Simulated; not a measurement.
# TaN: response to strain, part 2 of 2

TaN is deformed so: equal xy, yz and zx engineering shear strains of -2 %. What stress and forces result, by LAPW, PAW and all-electron datasets made for the crystal?

DFT LDA; a database cell (COD). «Crystal datasets» are all-electron PAW datasets made for this crystal. The steps go on from the part before.

### Step 5. Datasets made for this crystal

Contents of input.yaml:

```yaml
crystal:
  lattice:
    - [5.1849992558, -0.0518499926, -0.0518499926]
    - [-2.6374030386, 4.5162660704, -0.0189784145]
    - [-0.02908, -0.02908, 2.908]
  atoms:
    - { symbol: Ta, position: [0.0, 0.0, 0.0] }
    - { symbol: Ta, position: [0.3333333333, 0.6666666667, 0.5] }
    - { symbol: Ta, position: [0.6666666667, 0.3333333333, 0.5] }
    - { symbol: "N", position: [0.5, 0.0, 0.0] }
    - { symbol: "N", position: [0.5, 0.5, 0.0] }
    - { symbol: "N", position: [0.0, 0.5, 0.0] }
kpoints:
  mp_grid: { grid: [5, 5, 8] }
scf:
  occupations: { method: fermi_dirac, width: 0.03 }
hamiltonian:
  xc: lda
  pseudopotentials: { kind: all_electron, datasets: crystal }
output:
  forces: true
  stress: true
  eigenvalues: true
  efg: { contact_densities: true }
```

The run is started by

```sh
$ dft run input.yaml --threads 2 --pin off --max-ram 8192MiB --backend cpu --events-out ev --progress --plain --runs-dir out
```

Output:

```text
hamiltonian.pseudopotentials.datasets: crystal makes datasets for this crystal and solves the spheres of its atoms anew in each pass: cutoff 520.0 eV, the density's 2080.0 eV; for an error of 0.50 meV an atom under PBE, 3.0 meV for the cell; an energy difference from a run of another recipe may be off by several times the error for the cell, under r2SCAN by more, where some 0.1 meV an atom stays at smaller errors; N in spheres of 0.836 Å, 5 of its electrons in bands; Ta in spheres of 1.207 Å, 27 of its electrons in bands
band count auto-derived: 64 (N_el = 96.0; filled up to band 48; 58 by the electrons, moments and atoms)
Ta: output.efg is read without spin–orbit coupling, which moves field gradients at and beside such atoms by some per cent and up to a factor of two; PAW files take it under magnetization.noncollinear and magnetization.spin_orbit
Engine: dft
Pseudopotentials: kind: all_electron
Pseudopotential: Ta, paw, valence charge 27, recommended cutoff 520 eV (normal), Koelling and Harmon's equation, gaussian nucleus
Pseudopotential: N, paw, valence charge 5, recommended cutoff 520 eV (normal), Koelling and Harmon's equation, gaussian nucleus
Functional definition: SPW92
  exchange = slater_x
  correlation = pw_c
Crystal: 6 atoms, lattice volume = 67.685 Å³
Basis set: ecut = 520 eV, 1839 PW (Γ)
Bands: 64, of which v1, the nominal top of the filled ones, is band 48 counted from 1 (47 counted from 0)
Symmetry: 2 space group operations
Space group: P-1 (ITA 2), of the structure as read, at distance tolerance 4.1e-5 Å
k-points: 101 of 200
Non-local potential: Ta, projectors of the file, l = 0: 2, l = 1: 2, l = 2: 1, l = 3: 2
Non-local potential: N, projectors of the file, l = 0: 1, l = 1: 1
PAW form: soft (Blöchl's): semilocal exchange-correlation on the pseudo side does not see the compensation charge
PAW one-centre angular grid: Ta, 590 points (default); XC on its mesh's 1779 points in the sphere
PAW one-centre angular grid: N, 110 points (default); XC on its mesh's 1897 points in the sphere
Initial density: superposition of atomic densities (neutral atoms: chi_scale 0, normalization atom)
Initial wavefunctions: pseudopotential atomic-orbital guess
Functional: x = slater, c = lda
iter 1 solved again at ethr=4.00e-2 eV; its pass at ethr=1.00e-1 eV (dr2=3.84e1 eV) is discarded
SCF iter   1: F=—  HF=-1277414.477400 eV  |F-HF|=—  |Δ(HF+E_count)|=         —  Δρ=2.14e-1  dr2=3.75e1  ethr=4.00e-2  ⟨swp⟩=2.0  Hψ=30601  notcnv=0
preconditioner: auto → Kerker (q_TF=auto, 2.892 Å⁻¹)  [metal: Δε(μ)=0.060 eV  Ē_g=23.251 eV  σ=0.030 eV  W_gap=0.41  n_scr=32 (ndim 8)  ℏωp=42.8 eV  f_vac=0.000  D(μ)=1.01/eV (n_scr^D=6)]
SCF iter   2: F=—  HF=-1277406.058378 eV  |F-HF|=—  |Δ(HF+E_count)|=    8.42e0  Δρ=7.22e-2  dr2=4.58e0  ethr=3.91e-2  ⟨swp⟩=3.0  Hψ=13922  notcnv=0  defer=1
SCF iter   3: F=—  HF=-1277404.713127 eV  |F-HF|=—  |Δ(HF+E_count)|=    1.35e0  Δρ=3.57e-2  dr2=5.29e-1  ethr=4.77e-3  ⟨swp⟩=3.4  Hψ=14876  notcnv=0  defer=1
SCF iter   4: F=—  HF=-1277404.616540 eV  |F-HF|=—  |Δ(HF+E_count)|=   9.66e-2  Δρ=1.36e-2  dr2=5.72e-2  ethr=5.51e-4  ⟨swp⟩=3.0  Hψ=16228  notcnv=0  defer=1
SCF iter   5: F=—  HF=-1277404.603595 eV  |F-HF|=—  |Δ(HF+E_count)|=   1.29e-2  Δρ=3.41e-3  dr2=5.95e-3  ethr=5.96e-5  ⟨swp⟩=3.0  Hψ=15433  notcnv=0  defer=3
iter 6 solved again at ethr=3.23e-7 eV; its pass at ethr=6.20e-6 eV (dr2=3.10e-4 eV) is discarded
SCF iter   6: F=—  HF=-1277404.603636 eV  |F-HF|=—  |Δ(HF+E_count)|=   4.10e-5  Δρ=9.44e-4  dr2=3.16e-4  ethr=3.23e-7  ⟨swp⟩=2.3  Hψ=25139  notcnv=0
SCF iter   7: F=—  HF=-1277404.603582 eV  |F-HF|=—  |Δ(HF+E_count)|=   5.42e-5  Δρ=3.03e-4  dr2=4.83e-5  ethr=3.23e-7  ⟨swp⟩=2.0  Hψ=11327  notcnv=0
SCF iter   8: F=—  HF=-1277404.603579 eV  |F-HF|=—  |Δ(HF+E_count)|=   2.15e-6  Δρ=1.08e-4  dr2=9.32e-6  ethr=5.03e-8  ⟨swp⟩=3.0  Hψ=11984  notcnv=0
SCF iter   9: F=—  HF=-1277404.603574 eV  |F-HF|=—  |Δ(HF+E_count)|=   5.75e-6  Δρ=4.44e-5  dr2=1.64e-6  ethr=9.71e-9  ⟨swp⟩=3.0  Hψ=12571  notcnv=0
SCF iter  10: F=—  HF=-1277404.603573 eV  |F-HF|=—  |Δ(HF+E_count)|=   3.86e-7  Δρ=1.90e-5  dr2=2.71e-7  ethr=1.71e-9  ⟨swp⟩=3.0  Hψ=12452  notcnv=0
SCF iter  11: F=-1277404.603573 eV  HF=-1277404.603573 eV  |F-HF|=2.49e-8  |Δ(HF+E_count)|=   8.27e-8  Δρ=5.45e-6  dr2=3.59e-8  ethr=2.83e-10  ⟨swp⟩=3.0  Hψ=12035  notcnv=0
SCF 1 converged in 11 iterations: F = -1277404.603573 eV  dr2 = 3.59e-8
  Residual-converged pass: ⟨swp⟩=3.0  Hψ=11192  notcnv=0  max |occ|·‖R‖ = 6.6e-6 eV (tolerance 6.7e-6 eV)  dr2=3.59e-8  dr2_onsite=1.78e-8  max |Δocc| = 1.7e-10
SCF converged after 11 iterations
Free energy (F): -1277404.603573 eV
Harris-Foulkes:  -1277404.603573 eV  (|F-HF|=2.49e-8)
Internal energy: -1277404.600402 eV  (E = F + TS)
E sigma→0 (E₀):  -1277404.601988 eV
Entropy (-TS):   -0.003170 eV (-0.528 meV/atom)
Past the cutoff: the bands carry plane waves up to 1.75 times it, of which those up to 1.5 times it add -0.000309 eV an atom, each by itself; the spheres take 0.000199 eV an atom off the energy for waves past 1.75 times it
By the cutoff:   a pressure is off by up to 0.007 GPa (1.2 times the spheres' own share and the shells' term, over an atom's volume, and 0.004 GPa: a bound that held against runs at twice the plane waves)
Past the cutoffs: a stress includes 0.0021 GPa for waves and charges beyond them, in addition to the slope of what the spheres take
In the spheres:  the bands' charges fall short by 4.5e-7 e at most (sound up to 1e-3)
Fermi energy:    24.297829 eV
--- Per-component energies (eV) ---
  The terms above E_closure are by the made datasets' own strengths, without shells solved beside the bands.
--- Forces (eV/Å), atoms counted from 1 ---
  atom   1  Ta     0.00000000     0.00000000     0.00000000
  atom   2  Ta     0.29503545     0.00008877     0.02823527
  atom   3  Ta    -0.29503545    -0.00008877    -0.02823527
  atom   4  N      0.00000000     0.00000000     0.00000000
  atom   5  N      0.00000000     0.00000000     0.00000000
  atom   6  N      0.00000000     0.00000000     0.00000000
  max |Σ_I F_I| component: 0.00e0 eV/Å
--- Stress (GPa, compression-positive) ---
       -3.581644       2.415372       4.104260
        2.415372      -3.377341       4.094710
        4.104260       4.094710      -6.192171
  P = ⅓ Tr σ = -4.3837 GPa (-43.837 kbar)
--- PAW observables at the nuclei: V_zz in 10²¹ V/m², potentials from the cell's mean, atoms counted from 1 ---
  atom   1  Ta V_zz =   -45.739271   η = 0.0863   by run symmetry: allowed
            electrostatic potential = -14493.641336 V   contact ρ = 8119491.910705 e/Å³
  atom   2  Ta V_zz =   -36.481960   η = 0.0610   by run symmetry: allowed
            electrostatic potential = -14493.624421 V   contact ρ = 8119542.394195 e/Å³
  atom   3  Ta V_zz =   -36.481960   η = 0.0610   by run symmetry: allowed
            electrostatic potential = -14493.624421 V   contact ρ = 8119542.394195 e/Å³
  atom   4  N  V_zz =    +3.020700   η = 0.7976   by run symmetry: allowed
            electrostatic potential = -526.638922 V   contact ρ = 1391.196577 e/Å³
  atom   5  N  V_zz =    +2.940272   η = 0.7529   by run symmetry: allowed
            electrostatic potential = -526.614124 V   contact ρ = 1391.135733 e/Å³
  atom   6  N  V_zz =    +3.078521   η = 0.8345   by run symmetry: allowed
            electrostatic potential = -526.663609 V   contact ρ = 1391.272293 e/Å³
--- Band table (eV; the first three rows and the last of 101) ---
  k-point 0: bands = ["-44.8825", "-44.8337", "-44.4896", "-11.8220", "-11.8035", "-11.4140", "-11.4061", "-11.2160", "-11.0776", "-11.0543", "-11.0366", "-10.3077", "3.3019", "3.3296", "3.3405", "3.3416", "3.3525", "3.3570", "3.3635", "3.3661", "3.3684", "3.3712", "3.3753", "3.3764", "3.4163", "3.4372", "3.5137", "3.5140", "3.6114", "3.6126", "3.6436", "3.6470", "3.6947", "6.0508", "9.3577", "9.4242", "14.0031", "17.0223", "17.1954", "18.0418", "18.1416", "18.7204", "21.1321", "21.2380", "21.3505", "21.8053", "22.1931", "22.8555", "23.1506", "25.0355", "25.0535", "25.4999", "26.4484", "26.5238", "27.3531", "27.4909", "27.5346", "27.9396"]
  k-point 1: bands = ["-44.8755", "-44.8269", "-44.4841", "-11.7989", "-11.7807", "-11.3904", "-11.3880", "-11.3566", "-11.2094", "-11.0508", "-11.0343", "-10.4069", "3.3059", "3.3293", "3.3367", "3.3398", "3.3585", "3.3608", "3.3641", "3.3673", "3.3725", "3.3729", "3.3756", "3.3777", "3.4086", "3.4291", "3.5137", "3.5142", "3.6104", "3.6117", "3.6473", "3.6506", "3.6874", "6.4022", "9.1957", "9.2521", "14.5765", "17.0334", "17.1925", "17.9348", "18.0314", "18.5651", "20.4672", "20.5610", "21.1241", "21.8719", "22.8556", "23.2135", "23.4806", "24.9846", "25.0024", "25.6733", "26.7003", "26.7340", "27.3280", "27.3476", "27.5405", "28.6158"]
  k-point 2: bands = ["-44.8585", "-44.8104", "-44.4707", "-11.7427", "-11.7253", "-11.7039", "-11.5169", "-11.3304", "-11.3173", "-11.0455", "-11.0325", "-10.6404", "3.3130", "3.3260", "3.3263", "3.3372", "3.3595", "3.3652", "3.3664", "3.3702", "3.3773", "3.3790", "3.3894", "3.3897", "3.3941", "3.4117", "3.5137", "3.5145", "3.6081", "3.6094", "3.6563", "3.6595", "3.6710", "7.3105", "8.8085", "8.8432", "16.0765", "16.8505", "16.9627", "17.4332", "17.8026", "17.8855", "19.7069", "19.8074", "22.0569", "22.2793", "23.5207", "23.5527", "23.9919", "24.2003", "24.5852", "26.1321", "27.2752", "27.3218", "27.6858", "27.8024", "28.0002", "29.9576"]
  k-point 100: bands = ["-44.8642", "-44.8379", "-44.4844", "-11.8349", "-11.7259", "-11.4260", "-11.3371", "-11.3021", "-11.2473", "-11.0868", "-11.0562", "-10.4067", "3.3219", "3.3347", "3.3375", "3.3442", "3.3526", "3.3553", "3.3603", "3.3626", "3.3653", "3.3714", "3.3767", "3.3789", "3.4147", "3.4257", "3.5124", "3.5144", "3.6106", "3.6119", "3.6469", "3.6503", "3.6873", "6.9835", "8.4417", "9.2605", "15.6882", "15.9862", "17.3892", "17.9226", "18.5011", "18.5890", "18.8425", "19.6249", "20.5447", "21.4868", "23.3953", "23.8862", "25.2899", "25.3445", "25.7066", "26.3509", "26.7904", "26.8536", "27.2468", "27.9924", "28.1499", "28.2297"]
```

It took 2.1 min on 2 threads of Intel Xeon Platinum 8375C at 2.90GHz (Ice Lake), shared host; peak memory 2.2 GiB.

In short: pressure -4.38 GPa; no gap; largest force 0.296 eV/Å; Vzz Ta1 -45.7 (η = 0.09), Ta2 -36.5 (η = 0.06), N4 3.02 (η = 0.80), N5 2.94 (η = 0.75) (10²¹ V/m²).

### Step 6. Stress and forces compared

Stress (GPa, compression positive):

| method | xx | yy | zz | yz | xz | xy |
| --- | --- | --- | --- | --- | --- | --- |
| LAPW | -3.58 | -3.38 | -6.19 | 4.09 | 4.10 | 2.42 |
| PAW | -3.57 | -3.37 | -6.06 | 4.12 | 4.13 | 2.42 |
| crystal datasets | -3.58 | -3.38 | -6.19 | 4.09 | 4.10 | 2.42 |

Forces (eV/Å):

| atom | LAPW x | LAPW y | LAPW z | PAW x | PAW y | PAW z | crystal datasets x | crystal datasets y | crystal datasets z |
| --- | --- | --- | --- | --- | --- | --- | --- | --- | --- |
| Ta1 | 0.000 | 0.000 | 0.000 | 0.000 | 0.000 | 0.000 | 0.000 | 0.000 | 0.000 |
| Ta2 | 0.295 | 0.000 | 0.028 | 0.297 | 0.000 | 0.028 | 0.295 | 0.000 | 0.028 |
| Ta3 | -0.295 | 0.000 | -0.028 | -0.297 | 0.000 | -0.028 | -0.295 | 0.000 | -0.028 |
| N4 | 0.000 | 0.000 | 0.000 | 0.000 | 0.000 | 0.000 | 0.000 | 0.000 | 0.000 |
| N5 | 0.000 | 0.000 | 0.000 | 0.000 | 0.000 | 0.000 | 0.000 | 0.000 | 0.000 |
| N6 | 0.000 | 0.000 | 0.000 | 0.000 | 0.000 | 0.000 | 0.000 | 0.000 | 0.000 |

| method | pressure (GPa) | largest force (eV/Å) | Vzz Ta1 (10²¹ V/m²) | Vzz Ta2 (10²¹ V/m²) | Vzz N4 (10²¹ V/m²) | SCF cycles, all passes |
| --- | --- | --- | --- | --- | --- | --- |
| LAPW | -4.38 | 0.296 | – | – | – | 13 |
| PAW | -4.33 | 0.299 | -45.39 | -39.42 | 2.99 | 7 |
| crystal datasets | -4.38 | 0.296 | -45.74 | -36.48 | 3.02 | 11 |

### Step 7. Outcome

What follows sums up all 2 parts.

```
                                 quantity                                              value
                                 pressure  LAPW -4.38, PAW -4.33, crystal datasets -4.38 GPa
largest shear or deviatoric stress (LAPW)                                           4.10 GPa
```

What this shows: The largest part of the stress beyond the pressure is 4.10 GPa in size; the atoms are carried along and not relaxed. No run of the undeformed cell stands beside it, so the pressure holds what the given cell had before the change. PAW: stress within 0.13 GPa of LAPW, forces within 2 meV/Å. Crystal datasets: stress within 0.01 GPa of LAPW, forces within 1 meV/Å. Spin-orbit coupling is left out, though the cell holds Ta; in elements this heavy it can shift bands and gaps by tenths of an eV.
